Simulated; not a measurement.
# YAs: response to strain

Aim: deform YAs (zz strain of +1 %) and compute stress, forces and field gradients with LAPW, PAW and all-electron datasets made for the crystal.

Program: an electronic-structure code. Level of theory: DFT PBEsol, scalar-relativistic. These are calculated values, not measurements.

## Step 1: Starting point

Symmetry: Fm-3m, No. 225, cubic system. Conventional cell: a = 5.786 Å, b = 5.786 Å, c = 5.786 Å, α = 90.00°, β = 90.00°, γ = 90.00°. Y (site symmetry m-3m) has 6 As at 2.89 Å as nearest neighbours. Around As (site symmetry m-3m) lie 6 Y at 2.89 Å.

As a file:

```
Y As
1.0
     0.00000    2.89300    2.89300
     2.89300    0.00000    2.89300
     2.89300    2.89300    0.00000
Y As
1 1
Direct
  0.00000 0.00000 0.00000
  0.50000 0.50000 0.50000
```

Atoms are numbered in the order of the input: Y1, As2.

## Step 2: After the deformation

Space group Fm-3m before, I4/mmm after.

## Step 3: LAPW, all electrons

input.yaml reads:

```yaml
crystal:
  lattice:
    - [0.0, 2.893, 2.92193]
    - [2.893, 0.0, 2.92193]
    - [2.893, 2.893, 0.0]
  atoms:
    - { symbol: "Y", position: [0.0, 0.0, 0.0] }
    - { symbol: As, position: [0.5, 0.5, 0.5] }
kpoints:
  mp_grid: { grid: [12, 12, 12] }
  band_path:
    path:
      - [0.0, 0.0, 0.0]
      - [0.0, 0.5, 0.5]
      - [0.25, 0.75, 0.5]
      - [0.0, 0.5, 0.0]
      - [0.0, 0.0, 0.0]
      - [0.5, 0.5, 0.0]
      - [0.3725370062, 0.6274629938, 0.0]
      - [-0.3725370062, 0.3725370062, 0.0]
      - [0.0, 0.0, 0.0]
    npoints: 5
scf:
  occupations: { method: fermi_dirac, width: 0.05 }
hamiltonian:
  xc: pbesol
  pseudopotentials: { kind: all_electron, lapw: { basis_error: 0.00025 } }
output:
  forces: true
  stress: true
  eigenvalues: true
```

Launch:

```sh
$ dft run input.yaml --threads 1 --pin off --max-ram 3072MiB --backend cpu --events-out ev --progress --plain --runs-dir out
```

What it wrote, shortened:

```text
LAPW: plane waves up to 7.802 Å⁻¹, error target 2.5e-4 eV per atom; small_component_spin mean_spin; As in spheres of 1.448 Å, 23 of its electrons in bands, Dirac shells []; Y in spheres of 1.445 Å, 29 of its electrons in bands, Dirac shells []
[...]
Pseudopotentials: kind: all_electron
Pseudopotential: Y, LAPW, valence charge 29, Koelling and Harmon's equation, gaussian nucleus
Pseudopotential: As, LAPW, valence charge 23, Koelling and Harmon's equation, gaussian nucleus
Functional definition: PBEsol
[...]
Crystal: 2 atoms, lattice volume = 48.910 Å³
Basis set: ecut = 231.94249536533715 eV, 395 PW (Γ), exchange–correlation at level 2
Bands: 32, of which v1, the nominal top of the filled ones, is band 26 counted from 1 (25 counted from 0)
Symmetry: 16 space group operations
Space group: I4/mmm (ITA 139), of the structure as read, at distance tolerance 3.7e-5 Å
k-points: 163 of 1728
[...]
SCF iter   1: F=—  HF=-153550.016677 eV  |F-HF|=—  |Δ(HF+E_count)|=         —  Δρ=2.99e-2  dr2=9.05e-1  ethr=1.74e-3  ⟨swp⟩=2.0  Hψ=31093  notcnv=0
[...]
the basis was enlarged: its passes take 242.4 KiB over the memory plan, 1 of 1 planned eigensolver slots
[...]
SCF iter   7: F=-153549.743465 eV  HF=-153549.743465 eV  |F-HF|=1.72e-9  |Δ(HF+E_count)|=   5.17e-7  Δρ=5.13e-6  dr2=1.61e-8  ethr=8.58e-10  ⟨swp⟩=2.8  Hψ=15838  notcnv=0
[...]
NSCF: frozen V_eff on 41 k-points
SCF converged after 7 iterations
Free energy (F): -153549.743465 eV
[...]
E sigma→0 (E₀):  -153549.742398 eV
Entropy (-TS):   -0.002134 eV (-1.067 meV/atom)
Fermi energy:    11.748013 eV
[...]
--- Forces (eV/Å), atoms counted from 1 ---
  atom   1  Y     -0.00000000    -0.00000000    -0.00000000
  atom   2  As    -0.00000000    -0.00000000    -0.00000000
[...]
--- Stress (GPa, compression-positive) ---
       -1.788405       0.000000      -0.000000
        0.000000      -1.788405      -0.000000
       -0.000000      -0.000000      -3.278277
  P = ⅓ Tr σ = -2.2850 GPa (-22.850 kbar)
--- Band table (eV; the first three rows and the last of 163) ---
[...]
```

It took 48 s on 1 thread of Arm Neoverse V1, shared host; peak memory 0.72 GiB.

This run gives: pressure -2.29 GPa; no gap.

## Step 4: PAW on the default files

input.yaml reads:

```yaml
crystal:
  lattice:
    - [0.0, 2.893, 2.92193]
    - [2.893, 0.0, 2.92193]
    - [2.893, 2.893, 0.0]
  atoms:
    - { symbol: "Y", position: [0.0, 0.0, 0.0] }
    - { symbol: As, position: [0.5, 0.5, 0.5] }
kpoints:
  mp_grid: { grid: [12, 12, 12] }
scf:
  occupations: { method: fermi_dirac, width: 0.05 }
hamiltonian:
  xc: pbesol
  pseudopotentials: { kind: paw }
output:
  forces: true
  stress: true
  eigenvalues: true
  efg: { contact_densities: true }
```

Launch:

```sh
$ dft run input.yaml --threads 1 --pin off --max-ram 3072MiB --backend cpu --events-out ev --progress --plain --runs-dir out
```

What it wrote, shortened:

```text
Y: output.efg is read without spin–orbit coupling, which moves field gradients at and beside such atoms by some per cent and up to a factor of two; PAW files take it under magnetization.noncollinear and magnetization.spin_orbit
[...]
Pseudopotentials: kind: paw
Pseudopotential: Y, paw, valence charge 11, recommended cutoff 420 eV (normal)
Pseudopotential: As, paw, valence charge 15, recommended cutoff 420 eV (normal)
[... 1 set-up line as earlier in the session ...]
[...]
Crystal: 2 atoms, lattice volume = 48.910 Å³
Basis set: ecut = 420 eV, 941 PW (Γ), exchange–correlation on 60×60×60 points (8 copies of the dense FFT grid, shifted against one another)
Bands: 17, of which v1, the nominal top of the filled ones, is band 13 counted from 1 (12 counted from 0)
[... 2 set-up lines as earlier in the session ...]
k-points: 163 of 1728
[...]
  atom   1  Y      0.00000000     0.00000000     0.00000000
  atom   2  As     0.00000000    -0.00000000    -0.00000000
[...]
--- Stress (GPa, compression-positive) ---
       -1.791878       0.000000      -0.000000
        0.000000      -1.791878      -0.000000
       -0.000000      -0.000000      -3.281819
  P = ⅓ Tr σ = -2.2885 GPa (-22.885 kbar)
--- PAW observables at the nuclei: V_zz in 10²¹ V/m², potentials from the cell's mean, atoms counted from 1 ---
  atom   1  Y  V_zz =    +0.953384   η = 0.0000   by run symmetry: allowed
            electrostatic potential = -5715.631431 V   contact ρ = 443146.089599 e/Å³
  atom   2  As V_zz =    +0.856570   η = 0.0000   by run symmetry: allowed
            electrostatic potential = -4517.596597 V   contact ρ = 235046.557860 e/Å³
--- Band table (eV; the first three rows and the last of 163) ---
  k-point 0: bands = ["-31.8225", "-23.9769", "-23.9750", "-23.9619", "-23.9619", "-23.9599", "-11.7941", "-11.7907", "-11.7907", "-0.5047", "10.9423", "10.9684", "10.9684", "11.7821", "11.8580", "11.8580", "12.5811"]
[...]
```

Wall time 8.2 s (1 thread of Arm Neoverse V1, shared host); peak memory 0.45 GiB.

In short: pressure -2.29 GPa; no gap; Vzz Y1 0.95 (η = 0.00), As2 0.86 (η = 0.00) (10²¹ V/m²).

## Step 5: All-electron PAW on datasets made for the crystal

Edit input.yaml of step 4 so:

```diff
@@ -14,3 +14,3 @@
   xc: pbesol
-  pseudopotentials: { kind: paw }
+  pseudopotentials: { kind: all_electron, datasets: crystal }
 output:
```

Launch:

```sh
$ dft run input.yaml --threads 1 --pin off --max-ram 3072MiB --backend cpu --events-out ev --progress --plain --runs-dir out
```

What it wrote, shortened:

```text
[...]
Y: output.efg is read without spin–orbit coupling, which moves field gradients at and beside such atoms by some per cent and up to a factor of two; PAW files take it under magnetization.noncollinear and magnetization.spin_orbit
[...]
[... 1 set-up line as earlier in the session ...]
Pseudopotential: Y, paw, valence charge 11, recommended cutoff 300 eV (normal), Koelling and Harmon's equation, gaussian nucleus
Pseudopotential: As, paw, valence charge 15, recommended cutoff 300 eV (normal), Koelling and Harmon's equation, gaussian nucleus
[... 1 set-up line as earlier in the session ...]
[...]
Crystal: 2 atoms, lattice volume = 48.910 Å³
Basis set: ecut = 300 eV, 553 PW (Γ), exchange–correlation on 48×48×48 points (8 copies of the dense FFT grid, shifted against one another)
Bands: 17, of which v1, the nominal top of the filled ones, is band 13 counted from 1 (12 counted from 0)
[... 1 set-up line as earlier in the session ...]
[...]
--- Forces (eV/Å), atoms counted from 1 ---
  atom   1  Y      0.00000000     0.00000000     0.00000000
  atom   2  As     0.00000000    -0.00000000    -0.00000000
[...]
--- Stress (GPa, compression-positive) ---
       -1.788816       0.000000      -0.000000
        0.000000      -1.788816      -0.000000
       -0.000000      -0.000000      -3.278605
  P = ⅓ Tr σ = -2.2854 GPa (-22.854 kbar)
--- PAW observables at the nuclei: V_zz in 10²¹ V/m², potentials from the cell's mean, atoms counted from 1 ---
  atom   1  Y  V_zz =    +0.941739   η = 0.0000   by run symmetry: allowed
            electrostatic potential = -5713.729849 V   contact ρ = 443210.901306 e/Å³
  atom   2  As V_zz =    +0.858139   η = 0.0000   by run symmetry: allowed
            electrostatic potential = -4515.912854 V   contact ρ = 235115.725540 e/Å³
--- Band table (eV; the first three rows and the last of 163) ---
  k-point 0: bands = ["-30.5544", "-22.7064", "-22.7047", "-22.6914", "-22.6914", "-22.6896", "-10.5249", "-10.5216", "-10.5216", "0.7635", "12.2105", "12.2366", "12.2366", "13.0502", "13.1261"]
[...]
```

Wall time 28 s (1 thread of Arm Neoverse V1, shared host); peak memory 0.66 GiB.

This run gives: pressure -2.29 GPa; no gap; Vzz Y1 0.94 (η = 0.00), As2 0.86 (η = 0.00) (10²¹ V/m²).

## Step 6: Side by side

Stress (GPa, compression positive):

| method | xx | yy | zz | yz | xz | xy |
| --- | --- | --- | --- | --- | --- | --- |
| LAPW | -1.79 | -1.79 | -3.28 | 0.00 | 0.00 | 0.00 |
| PAW | -1.79 | -1.79 | -3.28 | 0.00 | 0.00 | 0.00 |
| crystal datasets | -1.79 | -1.79 | -3.28 | 0.00 | 0.00 | 0.00 |

| method | pressure (GPa) | Vzz Y1 (10²¹ V/m²) | Vzz As2 (10²¹ V/m²) | SCF cycles, all passes |
| --- | --- | --- | --- | --- |
| LAPW | -2.29 | – | – | 7 |
| PAW | -2.29 | 0.95 | 0.86 | 6 |
| crystal datasets | -2.29 | 0.94 | 0.86 | 13 |

## Step 7: Results

| quantity | value |
| --- | --- |
| pressure | LAPW -2.29, PAW -2.29, crystal datasets -2.29 GPa |
| largest shear or deviatoric stress (LAPW) | 0.99 GPa |

What this shows: The largest part of the stress beyond the pressure is 0.99 GPa in size, in the zz component; the atoms are carried along and not relaxed. No run of the undeformed cell stands beside it, so the pressure holds what the given cell had before the change. PAW: stress within 0.01 GPa of LAPW. Crystal datasets: stress within 0.01 GPa of LAPW.
